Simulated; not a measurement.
# LuSb: restoring forces

LuSb is deformed so: atom 1 (Lu) moved by (0.069, 0.069, 0.069) Å. What stress and forces result, by LAPW, PAW and all-electron datasets made for the crystal?

Program: an electronic-structure code. Level of theory: DFT PBEsol, scalar-relativistic. These are calculated values, not measurements.

1 further run of the same task is left out (it didn't finish).

## (1) The starting structure

The structure is cubic, space group Fm-3m (No. 225). The conventional cell has a = 6.079 Å, b = 6.079 Å, c = 6.079 Å, α = 90.00°, β = 90.00°, γ = 90.00°. Lu (site symmetry m-3m) is surrounded by 6 Sb at 3.04 Å. Sb (site symmetry m-3m) is surrounded by 6 Lu at 3.04 Å.

Structure file:

```xyz
2
Lattice="0.0000 3.0393 3.0393 3.0393 0.0000 3.0393 3.0393 3.0393 0.0000" Properties=species:S:1:pos:R:3 pbc="T T T"
Lu    0.0000    0.0000    0.0000
Sb    3.0393    3.0393    3.0393
```

Atoms are numbered in the order of the input: Lu1, Sb2.

## (2) The deformed structure

Space group Fm-3m before, R3m after.

## (3) LAPW, all electrons

Contents of input.yaml:

```yaml
crystal:
  lattice:
    - [0.0, 3.0393308489, 3.0393308489]
    - [3.0393308489, 0.0, 3.0393308489]
    - [3.0393308489, 3.0393308489, 0.0]
  atoms:
    - { symbol: Lu, position: [0.0113975746, 0.0113975746, 0.0113975746] }
    - { symbol: Sb, position: [0.5, 0.5, 0.5] }
kpoints:
  mp_grid: { grid: [12, 12, 12] }
scf:
  occupations: { method: fermi_dirac, width: 0.03 }
hamiltonian:
  xc: pbesol
  pseudopotentials: { kind: all_electron, lapw: { basis_error: 0.001 } }
output:
  forces: true
  stress: true
  eigenvalues: true
```

On the command line:

```
> dft run input.yaml --threads 1 --pin off --max-ram 2048MiB --backend cpu --events-out ev --progress --plain --runs-dir out
```

Log:

```text
LAPW: plane waves up to 7.835 Å⁻¹, error target 1.0e-3 eV per atom; small_component_spin mean_spin; Sb in spheres of 1.445 Å, 23 of its electrons in bands, Dirac shells []; Lu in spheres of 1.527 Å, 35 of its electrons in bands, Dirac shells []
Engine: dft
Pseudopotentials: kind: all_electron
Pseudopotential: Lu, LAPW, valence charge 35, Koelling and Harmon's equation, gaussian nucleus
Pseudopotential: Sb, LAPW, valence charge 23, Koelling and Harmon's equation, gaussian nucleus
Functional definition: PBEsol
  exchange = pbesol_x
  correlation = pbesol_c
Crystal: 2 atoms, lattice volume = 56.152 Å³
Basis set: ecut = 233.88008643275654 eV, 459 PW (Γ), exchange–correlation at level 2
Bands: 35, of which v1, the nominal top of the filled ones, is band 29 counted from 1 (28 counted from 0)
Symmetry: 6 space group operations
Space group: R3m (ITA 160), of the structure as read, at distance tolerance 3.8e-5 Å
k-points: 189 of 1728 (time reversal used)
Non-local potential: Lu, projectors of the file, none
Non-local potential: Sb, projectors of the file, none
Initial density: superposition of atomic densities (chi_scale 0.1, normalization cell, long waves kept (reshape's long-wave potential 0.00 eV rms))
Initial wavefunctions: plane waves of lowest kinetic energy (no species holds an atomic orbital)
Functional: x = pbesol(κ = 0.804, μ = 0.12345679012345678), c = pbesol(β = 0.046)
iter 1 solved again at ethr=1.14e-3 eV; its pass at ethr=1.00e-1 eV (dr2=6.64e-1 eV) is discarded
SCF iter   1: F=—  HF=-572416.179116 eV  |F-HF|=—  |Δ(HF+E_count)|=         —  Δρ=2.35e-2  dr2=6.64e-1  ethr=1.14e-3  ⟨swp⟩=2.0  Hψ=40845  notcnv=0
preconditioner: auto → Kerker (q_TF=auto, 2.743 Å⁻¹)  [metal: Δε(μ)=0.008 eV  Ē_g=17.887 eV  σ=0.030 eV  W_gap=0.07  n_scr=14 (ndim 8)  ℏωp=30.5 eV  f_vac=0.005  D(μ)=0.48/eV (n_scr^D=0)]
SCF iter   2: F=—  HF=-572416.033558 eV  |F-HF|=—  |Δ(HF+E_count)|=   1.46e-1  Δρ=1.54e-2  dr2=2.97e-1  ethr=1.14e-3  ⟨swp⟩=2.0  Hψ=20454  notcnv=0
SCF iter   3: F=—  HF=-572416.017126 eV  |F-HF|=—  |Δ(HF+E_count)|=   1.64e-2  Δρ=1.14e-2  dr2=1.74e-1  ethr=5.12e-4  ⟨swp⟩=2.0  Hψ=19490  notcnv=0
SCF iter   4: F=—  HF=-572415.957230 eV  |F-HF|=—  |Δ(HF+E_count)|=   5.99e-2  Δρ=5.29e-3  dr2=3.90e-2  ethr=3.00e-4  ⟨swp⟩=2.0  Hψ=19435  notcnv=0
iter 5 solved again at ethr=6.02e-6 eV; its pass at ethr=6.73e-5 eV (dr2=3.49e-3 eV) is discarded
SCF iter   5: F=—  HF=-572415.956814 eV  |F-HF|=—  |Δ(HF+E_count)|=         —  Δρ=1.54e-3  dr2=3.49e-3  ethr=6.02e-6  ⟨swp⟩=2.0  Hψ=32921  notcnv=0
the basis was enlarged: its passes take 102.0 KiB over the memory plan, 1 of 1 planned eigensolver slots
SCF iter   6: F=—  HF=-572415.954370 eV  |F-HF|=—  |Δ(HF+E_count)|=   2.44e-3  Δρ=7.22e-4  dr2=2.97e-4  ethr=6.02e-6  ⟨swp⟩=2.0  Hψ=19291  notcnv=0
SCF iter   7: F=—  HF=-572415.954386 eV  |F-HF|=—  |Δ(HF+E_count)|=   1.58e-5  Δρ=3.25e-4  dr2=8.81e-5  ethr=5.12e-7  ⟨swp⟩=2.0  Hψ=19287  notcnv=0
SCF iter   8: F=—  HF=-572415.954380 eV  |F-HF|=—  |Δ(HF+E_count)|=   6.07e-6  Δρ=6.45e-5  dr2=4.51e-6  ethr=1.52e-7  ⟨swp⟩=2.0  Hψ=19287  notcnv=0
SCF iter   9: F=—  HF=-572415.954379 eV  |F-HF|=—  |Δ(HF+E_count)|=   9.17e-7  Δρ=3.57e-5  dr2=1.23e-6  ethr=7.78e-9  ⟨swp⟩=2.0  Hψ=19287  notcnv=0
SCF iter  10: F=—  HF=-572415.954379 eV  |F-HF|=—  |Δ(HF+E_count)|=   8.07e-8  Δρ=1.71e-5  dr2=2.99e-7  ethr=2.12e-9  ⟨swp⟩=2.0  Hψ=19287  notcnv=0
SCF iter  11: F=-572415.954379 eV  HF=-572415.954379 eV  |F-HF|=3.82e-8  |Δ(HF+E_count)|=   8.94e-8  Δρ=6.37e-6  dr2=3.45e-8  ethr=5.16e-10  ⟨swp⟩=2.0  Hψ=19287  notcnv=0
SCF 1 converged in 11 iterations: F = -572415.954379 eV  dr2 = 3.45e-8
SCF converged after 11 iterations
Free energy (F): -572415.954379 eV
Harris-Foulkes:  -572415.954379 eV  (|F-HF|=3.82e-8)
Internal energy: -572415.953727 eV  (E = F + TS)
E sigma→0 (E₀):  -572415.954053 eV
Entropy (-TS):   -0.000652 eV (-0.326 meV/atom)
Fermi energy:    14.314543 eV
--- Per-component energies (eV) ---
  E_band       = -2567.143257
  E_kinetic    = 625111.988915
  E_xc         = -12654.636605
  E_electrostatic = -1184873.306038  (all electrons and nuclei)
  E_smearing   = -0.000652  (= −TS)
  E_closure    = 0.000000  (closes the sum)
  E_atoms      = -572404.479840  (free atoms, spherical and without spin; not in F)
  Σ components = -572415.954379   (vs F -572415.954379, Δ=0.00e0)
  Basis errors (estimates in eV, not in F): energy 3.5e-4 per atom: plane waves 3.1e-4 (1.7e-4 summed), levels above the bands 5.5e-100, relativity 2.7e-8, radial functions 3.8e-5, core shells 7.6e-7; eigenvalues (radial functions only) 1.1e-6; not estimated: angular momenta, meshes, grids; target (lapw.basis_error) 1.0e-3; muffin-tin radii Sb 1.445 Å, Lu 1.527 Å
--- Forces (eV/Å), atoms counted from 1 ---
  atom   1  Lu    -0.32992349    -0.32992349    -0.32992349
  atom   2  Sb     0.32991605     0.32991605     0.32991605
  max |Σ_I F_I| component: 7.44e-6 eV/Å
--- Stress (GPa, compression-positive) ---
       -2.177041      -0.118800      -0.118800
       -0.118800      -2.177041      -0.118800
       -0.118800      -0.118800      -2.177041
  P = ⅓ Tr σ = -2.1770 GPa (-21.770 kbar)
--- Band table (eV; the first three rows and the last of 189) ---
  k-point 0: bands = ["-172.8227", "-172.8224", "-172.8224", "-172.8103", "-172.8103", "-128.7563", "-81.7831", "-81.7822", "-81.7822", "-42.2481", "-13.7440", "-13.7440", "-13.7058", "-13.7043", "-13.7043", "-12.9029", "-12.8982", "-12.8982", "3.8927", "8.9592", "8.9592", "8.9600", "8.9716", "9.0002", "9.0002", "9.0010", "14.8867", "14.9712", "14.9712", "15.5764", "15.5764", "15.7956", "16.3579", "16.3579", "17.8266"]
  k-point 1: bands = ["-172.8227", "-172.8224", "-172.8224", "-172.8103", "-172.8103", "-128.7563", "-81.7831", "-81.7822", "-81.7822", "-42.2480", "-13.7483", "-13.7483", "-13.7056", "-13.7043", "-13.7041", "-12.9062", "-12.8943", "-12.8937", "3.9735", "8.9585", "8.9613", "8.9621", "8.9724", "8.9990", "8.9996", "9.0004", "14.0732", "14.5243", "14.6167", "15.6754", "15.6882", "15.8617", "16.9053", "16.9493", "18.4486"]
  k-point 2: bands = ["-172.8227", "-172.8224", "-172.8224", "-172.8103", "-172.8103", "-128.7563", "-81.7831", "-81.7822", "-81.7822", "-42.2478", "-13.7597", "-13.7596", "-13.7056", "-13.7041", "-13.7034", "-12.9160", "-12.8829", "-12.8817", "4.2086", "8.9568", "8.9672", "8.9681", "8.9747", "8.9958", "8.9964", "9.0006", "12.8581", "13.8518", "13.9026", "15.9036", "15.9248", "16.0108", "17.9095", "17.9387", "19.6487"]
  k-point 188: bands = ["-172.8227", "-172.8224", "-172.8224", "-172.8103", "-172.8103", "-128.7563", "-81.7832", "-81.7822", "-81.7822", "-42.2469", "-13.8046", "-13.8046", "-13.7112", "-13.7002", "-13.7002", "-12.9554", "-12.8345", "-12.8345", "5.6008", "8.9821", "8.9821", "8.9822", "8.9967", "8.9967", "9.0020", "9.0185", "9.4309", "12.4656", "12.4656", "17.4194", "17.5417", "17.5417", "17.6514", "20.2623", "20.2623"]
```

Wall time 2.3 min (1 thread, shared host).

Result: pressure -2.18 GPa; no gap; largest force 0.571 eV/Å.

## (4) PAW on the default files

input.yaml, as its differences from that of step 3:

```diff
@@ -14,3 +14,3 @@
   xc: pbesol
-  pseudopotentials: { kind: all_electron, lapw: { basis_error: 0.001 } }
+  pseudopotentials: { kind: paw }
 output:
@@ -19 +19,2 @@
   eigenvalues: true
+  efg: { contact_densities: true }
```

On the command line:

```
> dft run input.yaml --threads 1 --pin off --max-ram 2048MiB --backend cpu --events-out ev --progress --plain --runs-dir out
```

Log:

```text
Sb, Lu: output.efg is read without spin–orbit coupling, which moves field gradients at and beside such atoms by some per cent and up to a factor of two; PAW files take it under magnetization.noncollinear and magnetization.spin_orbit
[... 1 set-up line as earlier in the session ...]
Pseudopotentials: kind: paw
Pseudopotential: Lu, paw, valence charge 25, recommended cutoff 420 eV (normal)
Pseudopotential: Sb, paw, valence charge 15, recommended cutoff 420 eV (normal)
[... 3 set-up lines as earlier in the session ...]
Crystal: 2 atoms, lattice volume = 56.152 Å³
Basis set: ecut = 420 eV, 1067 PW (Γ), exchange–correlation on 60×60×60 points (8 copies of the dense FFT grid, shifted against one another)
Bands: 24, of which v1, the nominal top of the filled ones, is band 20 counted from 1 (19 counted from 0)
[... 2 set-up lines as earlier in the session ...]
k-points: 189 of 1728 (time reversal used)
Non-local potential: Lu, projectors of the file, l = 0: 3, l = 1: 2, l = 2: 2, l = 3: 3
Non-local potential: Sb, projectors of the file, l = 0: 2, l = 1: 2, l = 2: 2, l = 3: 2
PAW form: soft (Blöchl's): semilocal exchange-correlation on the pseudo side does not see the compensation charge
PAW frozen core: Lu, regenerated for the run's functional, and the local potential with it (the file was generated under x = pbe(κ = 0.804, μ = 0.2195149727645171), c = pbe(β = 0.06672455060314922))
PAW frozen core: Sb, regenerated for the run's functional, and the local potential with it (the file was generated under x = pbe(κ = 0.804, μ = 0.2195149727645171), c = pbe(β = 0.06672455060314922))
PAW one-centre angular grid: Lu, 590 points (default); XC on 64 Gauss nodes
PAW one-centre angular grid: Sb, 590 points (default); XC on 64 Gauss nodes
Initial density: superposition of atomic densities (neutral atoms: chi_scale 0, normalization atom), corrected by the library's trained network
Initial wavefunctions: pseudopotential atomic-orbital guess
[... 1 set-up line as earlier in the session ...]
SCF iter   1: F=—  HF=-21021.577106 eV  |F-HF|=—  |Δ(HF+E_count)|=         —  Δρ=2.54e-3  dr2=3.00e-3  ethr=1.77e-3  ⟨swp⟩=5.6  Hψ=22134  notcnv=0
preconditioner: auto → none  [insulator: Δε(μ)=0.139 eV  Ē_g=17.246 eV  σ=0.030 eV  W_gap=0.64  n_scr=14 (ndim 8)  ℏωp=30.5 eV  f_vac=0.000  D(μ)=0.23/eV (n_scr^D=0)  ε∞_Penn≈4.1]
SCF iter   2: F=—  HF=-21021.573028 eV  |F-HF|=—  |Δ(HF+E_count)|=   4.08e-3  Δρ=8.76e-4  dr2=3.09e-4  ethr=7.50e-6  ⟨swp⟩=3.1  Hψ=14631  notcnv=0
SCF iter   3: F=—  HF=-21021.572918 eV  |F-HF|=—  |Δ(HF+E_count)|=   1.09e-4  Δρ=7.61e-4  dr2=1.74e-4  ethr=7.73e-7  ⟨swp⟩=3.0  Hψ=10866  notcnv=0
SCF iter   4: F=—  HF=-21021.572862 eV  |F-HF|=—  |Δ(HF+E_count)|=   5.64e-5  Δρ=3.61e-4  dr2=3.15e-5  ethr=4.36e-7  ⟨swp⟩=2.3  Hψ=7687  notcnv=0
SCF iter   5: F=—  HF=-21021.572870 eV  |F-HF|=—  |Δ(HF+E_count)|=   8.40e-6  Δρ=7.07e-5  dr2=1.25e-6  ethr=7.88e-8  ⟨swp⟩=2.0  Hψ=7390  notcnv=0
SCF iter   6: F=—  HF=-21021.572871 eV  |F-HF|=—  |Δ(HF+E_count)|=   4.93e-7  Δρ=1.57e-5  dr2=1.05e-7  ethr=3.13e-9  ⟨swp⟩=2.2  Hψ=8383  notcnv=0
SCF iter   7: F=-21021.572871 eV  HF=-21021.572871 eV  |F-HF|=3.53e-9  |Δ(HF+E_count)|=   6.46e-9  Δρ=5.50e-6  dr2=1.15e-8  ethr=2.50e-10  ⟨swp⟩=7.8  Hψ=26969  notcnv=0
SCF 1 converged in 7 iterations: F = -21021.572871 eV  dr2 = 1.15e-8
SCF converged after 7 iterations
Free energy (F): -21021.572871 eV
Harris-Foulkes:  -21021.572871 eV  (|F-HF|=3.53e-9)
Internal energy: -21021.572219 eV  (E = F + TS)
E sigma→0 (E₀):  -21021.572545 eV
Entropy (-TS):   -0.000652 eV (-0.326 meV/atom)
Fermi energy:    12.229899 eV
--- Per-component energies (eV) ---
  E_band       = -173.997462
  E_kinetic    = 627.037039
  E_local      = -8564.524426  (includes V_loc(G=0)·N_el)
  E_nonlocal   = 947.356374
  E_hartree    = 3659.131961
  E_xc         = -354.503060
  E_vxc        = -354.918992  (∫ρ·V_xc dr)
  E_paw        = -11756.512654  (= ΣΔE_a)
  E_vpaw       = -147.220134  (= ΣTr[D̂ρ^β])
  E_aug_tail   = 0.000032  (compensation charges beyond the density's cutoff)
  E_ewald      = -5581.081510
  E_core_change = 1.524025  (= ΣΔE_core)
  E_smearing   = -0.000652  (= −TS)
  E_closure    = 0.000000  (closes the sum)
  Σ components = -21021.572871   (vs F -21021.572871, Δ=0.00e0)
--- Forces (eV/Å), atoms counted from 1 ---
  atom   1  Lu    -0.32993954    -0.32993954    -0.32993954
  atom   2  Sb     0.32996094     0.32996094     0.32996094
  max |Σ_I F_I| component: 2.14e-5 eV/Å
--- Stress (GPa, compression-positive) ---
       -2.194780      -0.118803      -0.118803
       -0.118803      -2.194780      -0.118803
       -0.118803      -0.118803      -2.194780
  P = ⅓ Tr σ = -2.1948 GPa (-21.948 kbar)
--- PAW observables at the nuclei: V_zz in 10²¹ V/m², potentials from the cell's mean, atoms counted from 1 ---
  atom   1  Lu V_zz =    +0.621488   η = 0.0000   by run symmetry: allowed
            electrostatic potential = -13868.196946 V   contact ρ = 6956001.154581 e/Å³
  atom   2  Sb V_zz =    +0.482717   η = 0.0000   by run symmetry: allowed
            electrostatic potential = -8412.582215 V   contact ρ = 1348121.278372 e/Å³
--- Band table (eV; the first three rows and the last of 189) ---
  k-point 0: bands = ["-44.3302", "-15.8317", "-15.8317", "-15.7934", "-15.7918", "-15.7918", "-14.9858", "-14.9811", "-14.9811", "1.8074", "6.8862", "6.8862", "6.8869", "6.8985", "6.9272", "6.9272", "6.9280", "12.8021", "12.8866", "12.8866", "13.4915", "13.4915", "13.7108", "14.2728"]
  k-point 1: bands = ["-44.3301", "-15.8359", "-15.8359", "-15.7932", "-15.7919", "-15.7916", "-14.9891", "-14.9773", "-14.9767", "1.8882", "6.8854", "6.8882", "6.8890", "6.8994", "6.9260", "6.9266", "6.9274", "11.9884", "12.4397", "12.5320", "13.5904", "13.6033", "13.7766", "14.8203"]
  k-point 2: bands = ["-44.3299", "-15.8472", "-15.8471", "-15.7932", "-15.7917", "-15.7909", "-14.9990", "-14.9660", "-14.9647", "2.1234", "6.8837", "6.8942", "6.8950", "6.9017", "6.9228", "6.9234", "6.9275", "10.7733", "11.7671", "11.8179", "13.8185", "13.8399", "13.9256", "15.8245"]
  k-point 188: bands = ["-44.3291", "-15.8919", "-15.8919", "-15.7988", "-15.7878", "-15.7878", "-15.0386", "-14.9178", "-14.9178", "3.5161", "6.9090", "6.9090", "6.9092", "6.9238", "6.9238", "6.9290", "6.9454", "7.3467", "10.3808", "10.3808", "15.3351", "15.4572", "15.4572", "15.5647"]
```

Run time: 26 s. Hardware: 1 thread, shared host.

This run gives: pressure -2.19 GPa; no gap; largest force 0.572 eV/Å; Vzz Lu1 0.62 (η = 0.00), Sb2 0.48 (η = 0.00) (10²¹ V/m²).

[end of part 1 of 2]
